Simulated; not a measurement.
**BGeH (singlet): one geometry, many settings at distance B2–H3 = 1.900 Å**

What do other methods and options give for BGeH (singlet) at this geometry, and how long do they take?

Method: the settings change from run to run; program: unnamed code, Gaussian basis.

16 further runs of the same task are left out: 12 that didn't finish, 4 set aside as unsound or not needed.

**1. The geometry**

The geometry derives from a PBE0/def2-TZVP stationary point (not a proven minimum). One bond is set to the value named and the two fragments are kept rigid. No spin-orbit coupling is included. The filled d shell of Ge may be among the frozen orbitals whatever the setting's name suggests; the logs give the count.

3 atoms, charge 0, spin multiplicity 1.

Atoms are counted from 1 here; the program's logs count them from 0.

Bond lengths: Ge1–B2 1.963 Å.

**2. CCSDT on RHF/cc-pVDZ**

Input file in.yaml:

```yaml
crystal:
  periodic: [false, false, false]
  atoms:
    - {symbol: Ge, position_ang: [0.000000, 0.000000, 1.941873]}
    - {symbol: B, position_ang: [0.000000, 0.000000, -0.020937]}
    - {symbol: H, position_ang: [0.000000, 0.000000, -1.920937]}
basis:
  gaussian: {orbitals: cc-pVDZ, fitting: {mean_field: def2-universal-jkfit}}
magnetization: {spin_polarized: false}
hamiltonian: {pseudopotentials: {relativity: none}}
correlation: {method: ccsdt, electrons: outside_noble_gas, diis_vectors: 4}
```

On the command line:

```console
$ dft run in.yaml --threads 1 --pin off --events-out ev --progress --plain --max-ram 2393MiB
```

Output (excerpt; [...] marks lines left out):

```text
Functional definition: HF
  name "HF"
  cite "Fock, Z. Phys. 61, 126 (1930) doi:10.1007/BF01340294"
  parent pbe
[...]
359 factors; integrals over basis functions are off by at most 5.2e-1 eV
[...]
mean field -57154.16320438 eV, -2100.3767572779 hartree, gradient 9.3e-7 eV, S^2 0.000000; 3 other end points of the search recorded, 0 dependent functions left out; unrestricted orbitals would lower it
[...]
15 core orbitals not correlated: weight in the atoms' cores, before any rotation towards them, 1.000 or more for the frozen orbitals, at most 0.000 for the correlated occupied ones
reference -57154.16320438 eV, -2100.3767572779 hartree; 4, 4 occupied and 27, 27 virtual orbitals, 359 factors
second order -4.00380143 eV of doubles, -0.00000000 eV of singles
cycle   1  -4.63578704 eV  change   -6.3e-1 eV  update   1.1e-1
[...]
cycle  39  -5.45460172 eV  change    4.6e-7 eV  update   2.9e-7
WARN: these amplitudes may be one of several solutions (largest doubles amplitude 0.60, level shift 0.00 eV)
Total energy: -57159.61780611 eV, -2100.5772101939 hartree
```

It took 1.8 s on 1 thread of Intel Xeon 6975P-C, shared host.

From the report: correlation -5.4546 eV; T1 0.021; largest double amplitude 0.60. The report flags that the cluster equations may have other roots.

**3. CCSD(T) on RHF/cc-pVDZ**

Input file in.yaml:

```yaml
crystal:
  periodic: [false, false, false]
  atoms:
    - {symbol: Ge, position_ang: [0.000000, 0.000000, 1.941873]}
    - {symbol: B, position_ang: [0.000000, 0.000000, -0.020937]}
    - {symbol: H, position_ang: [0.000000, 0.000000, -1.920937]}
basis:
  gaussian: {orbitals: cc-pVDZ}
magnetization: {spin_polarized: false}
correlation: {method: ccsd_t, electrons: all}
scf: {omitted_lower_state_checks: [cluster_reference]}
```

Same command.

Output (excerpt; [...] marks lines left out):

```text
Functional definition: HF
  name "HF"
  cite "Fock, Z. Phys. 61, 126 (1930) doi:10.1007/BF01340294"
  parent pbe
[...]
506 factors; integrals over basis functions are off by at most 1.8e-3 eV
[...]
mean field -57154.16351959 eV, -2100.3767688614 hartree, gradient 1.7e-6 eV, S^2 0.000000; 4 other end points of the search recorded, 0 dependent functions left out; unrestricted orbitals would lower it
reference -57154.16351959 eV, -2100.3767688614 hartree; 19, 19 occupied and 27, 27 virtual orbitals, 506 factors
second order -4.77898653 eV of doubles, -0.00000000 eV of singles
cycle   1  -5.33547475 eV  change   -5.6e-1 eV  update   9.9e-2
[...]
cycle  12  -5.81620140 eV  change    2.5e-5 eV  update   2.1e-5
perturbative correction -0.30345354 eV, -0.0111517120 hartree
Total energy: -57160.28317453 eV, -2100.6016620325 hartree
Checks for a lower state left out: cluster_reference
```

Wall time 1.3 s (1 thread of Intel Xeon 6975P-C, shared host).

From the report: correlation -6.1197 eV; T1 0.010; largest double amplitude 0.17.

**4. HF/def2-SVPD**

in.yaml: that of step 3 with these lines changed.

```diff
@@ -7,5 +7,5 @@
 basis:
-  gaussian: {orbitals: cc-pVDZ}
+  gaussian: {orbitals: def2-SVPD}
 magnetization: {spin_polarized: false}
-correlation: {method: ccsd_t, electrons: all}
-scf: {omitted_lower_state_checks: [cluster_reference]}
+hamiltonian: {xc: hf}
+output: {orbitals: {seedname: orbitals}}
```

The command is unchanged.

Output:

```text
Functional definition: HF
  name "HF"
  cite "Fock, Z. Phys. 61, 126 (1930) doi:10.1007/BF01340294"
  parent pbe
  exchange = exact_x
  correlation = 0
647 factors; integrals over basis functions are off by at most 1.3e-3 eV
mean field evaluation 1: about -57146.3305 eV, gradient 9.2e0 eV
mean field evaluation 2: about -57146.3414 eV, gradient 9.2e0 eV
mean field evaluation 4: about -57147.1646 eV, gradient 2.0e0 eV
mean field evaluation 8: about -57147.2072 eV, gradient 3.1e-1 eV
mean field evaluation 16: about -57147.1031 eV, gradient 4.5e0 eV
mean field -57147.20920408 eV, -2100.1212024803 hartree, gradient 1.7e-5 eV, S^2 0.000000; 0 other end points of the search recorded, 0 dependent functions left out
reference -57147.20920408 eV, -2100.1212024803 hartree; 19, 19 occupied and 47, 47 virtual orbitals, 647 factors
Total energy: -57147.20920408 eV, -2100.1212024803 hartree
```

It took 0.42 s on 1 thread of Intel Xeon 6975P-C, shared host.

**5. MRCISD+Q(relaxed)(6,6)/cc-pVDZ**

in.yaml: that of step 4 with these lines changed.

```diff
@@ -7,5 +7,4 @@
 basis:
-  gaussian: {orbitals: def2-SVPD}
-magnetization: {spin_polarized: false}
-hamiltonian: {xc: hf}
-output: {orbitals: {seedname: orbitals}}
+  gaussian: {orbitals: cc-pVDZ}
+correlation: {method: fic_mrcisd_q_relaxed, electrons: outside_noble_gas, active_space: {window: {electrons: 6, orbitals: 6}}}
+accuracy: high
```

Same command.

Output (excerpt; [...] marks lines left out):

```text
Functional definition: HF
  name "HF"
  cite "Fock, Z. Phys. 61, 126 (1930) doi:10.1007/BF01340294"
  parent pbe
[...]
877 factors; integrals over basis functions are off by at most 4.8e-9 eV
[...]
mean field -57154.16355614 eV, -2100.3767702045 hartree, gradient 2.0e-8 eV, S^2 0.000000; 3 other end points of the search recorded, 0 dependent functions left out; unrestricted orbitals would lower it
reference -57154.16355614 eV, -2100.3767702045 hartree; 19, 19 occupied and 27, 27 virtual orbitals, 877 factors
state -57156.47705178 eV, -2100.4617896013 hartree
contracted CI cycle   1: correlation 0.00000000 eV, 0.0000000000 hartree, residual 1.07e1 eV
contracted CI cycle   2: correlation -2.64615128 eV, -0.0972442660 hartree, residual 2.59e0 eV
contracted CI cycle   3: correlation -2.81472483 eV, -0.1034392296 hartree, residual 1.06e0 eV
[...]
contracted CI cycle  18: correlation -2.86237572 eV, -0.1051903676 hartree, residual 8.09e-4 eV
contracted CI cycle  19: correlation -2.86237574 eV, -0.1051903682 hartree, residual 3.55e-4 eV
contracted CI cycle  20: correlation -2.86237574 eV, -0.1051903683 hartree, residual 1.59e-4 eV
contracted CI cycle  21: correlation -2.86237574 eV, -0.1051903683 hartree, residual 7.11e-5 eV
contracted CI cycle  22: correlation -2.86237574 eV, -0.1051903684 hartree, residual 3.23e-5 eV
contracted CI cycle  23: correlation -2.86237574 eV, -0.1051903684 hartree, residual 1.68e-5 eV
contracted CI cycle  24: correlation -2.86237574 eV, -0.1051903684 hartree, residual 9.47e-6 eV
contracted CI cycle  25: correlation -2.86237574 eV, -0.1051903684 hartree, residual 4.70e-6 eV
contracted CI cycle  26: correlation -2.86237574 eV, -0.1051903684 hartree, residual 2.12e-6 eV
state -57156.47705178 eV, -2100.4617896013 hartree; corrected -57159.60419166 eV, -2100.5767098722 hartree
Total energy: -57159.60419166 eV, -2100.5767098722 hartree
```

Run time: 4.6 s. Hardware: 1 thread of Intel Xeon 6975P-C, shared host.

From the report: 208 determinants; active occupations 1.97, 1.90, 1.89, 0.12, 0.11, 0.03.

**6. CCSD(T) on UHF/cc-pVDZ**

in.yaml: that of step 5 with these lines changed.

```diff
@@ -8,3 +8,4 @@
   gaussian: {orbitals: cc-pVDZ}
-correlation: {method: fic_mrcisd_q_relaxed, electrons: outside_noble_gas, active_space: {window: {electrons: 6, orbitals: 6}}}
-accuracy: high
+magnetization: {spin_polarized: true, initial_magnetization: 0}
+correlation: {method: ccsd_t, electrons: valence}
+output: {forces: true}
```

Same command.

Output (excerpt; [...] marks lines left out):

```text
Functional definition: HF
  name "HF"
  cite "Fock, Z. Phys. 61, 126 (1930) doi:10.1007/BF01340294"
  parent pbe
[...]
506 factors; integrals over basis functions are off by at most 1.8e-3 eV
[...]
mean field -57155.11277436 eV, -2100.4116533307 hartree, gradient 3.0e-6 eV, S^2 1.263938; 25 other end points of the search recorded, 0 dependent functions left out
determinant -57155.11277436 eV, -2100.4116533307 hartree, with singles and doubles -57160.16367300 eV, -2100.5972704323 hartree
determinant -57154.41847150 eV, -2100.3861381714 hartree, with singles and doubles -57159.64659616 eV, -2100.5782682088 hartree
determinant -57154.19732384 eV, -2100.3780111446 hartree, with singles and doubles -57159.70844127 eV, -2100.5805409747 hartree
determinant -57154.16351959 eV, -2100.3767688614 hartree, with singles and doubles -57159.72087538 eV, -2100.5809979198 hartree
[...]
reference -57155.04621816 eV, -2100.4092074357 hartree; 9, 9 occupied and 27, 27 virtual orbitals, 506 factors
second order -4.15756651 eV of doubles, -0.00000000 eV of singles
cycle   1  -5.15235401 eV  change    3.0e-7 eV  update   9.6e-5
[...]
cycle   6  -5.15235439 eV  change    5.3e-7 eV  update   1.9e-6
perturbative correction -0.29057497 eV, -0.0106784334 hartree
WARN: the results are in doubt because among natural orbitals full CI differs from the method by +0.557 eV
[...]
Total energy: -57160.48914753 eV, -2100.6092314005 hartree
Atom 0 at     0.000000     0.000000     1.941873 Å, force     0.000000    -0.000000     0.484526 eV/Å
Atom 1 at     0.000000     0.000000    -0.020937 Å, force    -0.000000     0.000000    -3.876753 eV/Å
Atom 2 at     0.000000     0.000000    -1.920937 Å, force     0.000000    -0.000000     3.392226 eV/Å
Dipole moment:    -0.000000     0.000000     0.155547 e Å
In doubt: among natural orbitals full CI differs from the method by +0.557 eV
```

Wall time 20 s (1 thread of Intel Xeon 6975P-C, shared host).

From the report: ⟨S²⟩ of the determinant 1.011 (pure singlet: 0.00); correlation -5.4429 eV; T1 0.014; largest double amplitude 0.14. The determinant is far from a pure spin state, so its energy mixes those of several spin states (harmless only where they are near-degenerate, as at dissociation). The program marks this result as in doubt; its last lines say why.

**7. CCSDT(Q)/B on UHF/cc-pVDZ**

in.yaml: that of step 6 with these lines changed.

```diff
@@ -9,3 +9,4 @@
 magnetization: {spin_polarized: true, initial_magnetization: 0}
-correlation: {method: ccsd_t, electrons: valence}
+correlation: {method: ccsdt_q_b, electrons: outside_noble_gas}
+scf: {lower_state_search: light}
 output: {forces: true}
```

The command is unchanged.

Output (excerpt; [...] marks lines left out):

```text
Functional definition: HF
  name "HF"
  cite "Fock, Z. Phys. 61, 126 (1930) doi:10.1007/BF01340294"
  parent pbe
[...]
854 factors; integrals over basis functions are off by at most 2.2e-7 eV
[...]
mean field -57155.11281696 eV, -2100.4116548965 hartree, gradient 1.6e-6 eV, S^2 1.263938; 24 other end points of the search recorded, 0 dependent functions left out
determinant -57155.11281696 eV, -2100.4116548965 hartree, with singles and doubles -57159.69839097 eV, -2100.5801716330 hartree
determinant -57154.41851063 eV, -2100.3861396094 hartree, with singles and doubles -57159.18228567 eV, -2100.5612051130 hartree
determinant -57154.19736097 eV, -2100.3780125094 hartree, with singles and doubles -57159.24496366 eV, -2100.5635084869 hartree
determinant -57154.16355598 eV, -2100.3767701988 hartree, with singles and doubles -57159.25740405 eV, -2100.5639656627 hartree
[...]
reference -57155.04626093 eV, -2100.4092090076 hartree; 4, 4 occupied and 27, 27 virtual orbitals, 854 factors
second order -3.67442567 eV of doubles, -0.00000000 eV of singles
cycle   1  -4.28680559 eV  change   -6.1e-1 eV  update   1.0e-1
[...]
cycle  25  -5.15829413 eV  change   -1.1e-7 eV  update   3.5e-7
perturbative correction -0.08320859 eV, -0.0030578592 hartree
WARN: the results are in doubt because among natural orbitals full CI differs from the method by +0.648 eV
[...]
Total energy: -57160.28776366 eV, -2100.6018306798 hartree
Atom 0 at     0.000000     0.000000     1.941873 Å, force    -0.000000     0.000000     0.497018 eV/Å
Atom 1 at     0.000000     0.000000    -0.020937 Å, force     0.000000     0.000000    -3.779276 eV/Å
Atom 2 at     0.000000     0.000000    -1.920937 Å, force    -0.000000     0.000000     3.282257 eV/Å
Dipole moment:     0.000000    -0.000000     0.171233 e Å
In doubt: among natural orbitals full CI differs from the method by +0.648 eV
```

It took 57 s on 1 thread of Intel Xeon 6975P-C, shared host; peak memory 0.72 GiB.

From the report: ⟨S²⟩ of the determinant 1.011 (pure singlet: 0.00); correlation -5.2415 eV; T1 0.020; largest double amplitude 0.74. The determinant is far from a pure spin state, so its energy mixes those of several spin states (harmless only where they are near-degenerate, as at dissociation). The program marks this result as in doubt; its last lines say why.

**8. The runs in one table**

 † marks a result that the program doubts.

| level | correlated | functions | energy (eV) | time |
| --- | --- | --- | --- | --- |
| CCSDT on RHF/cc-pVDZ † | outside noble gas | 46 | -57159.6178 | 1.8 s |
| CCSD(T) on RHF/cc-pVDZ | all | 46 | -57160.2832 | 1.3 s |
| HF/def2-SVPD |  | 66 | -57147.2092 | 0.42 s |
| MRCISD+Q(relaxed)(6,6)/cc-pVDZ | outside noble gas | 46 | -57159.6042 | 4.6 s |
| CCSD(T) on UHF/cc-pVDZ † | valence | 46 | -57160.4891 | 20 s |
| CCSDT(Q)/B on UHF/cc-pVDZ † | outside noble gas | 46 | -57160.2878 | 57 s |

**9. Outcome**

```
quantity                              value
    runs                                  6
quickest               HF/def2-SVPD, 0.42 s
 slowest  CCSDT(Q)/B on UHF/cc-pVDZ †, 57 s
```

In words: Total energies in different bases, with other cores or another treatment of relativity can't be set against each other. CCSDT(Q)/B on UHF/cc-pVDZ † took 135 times as long as HF/def2-SVPD; the jobs differ in more than the method.
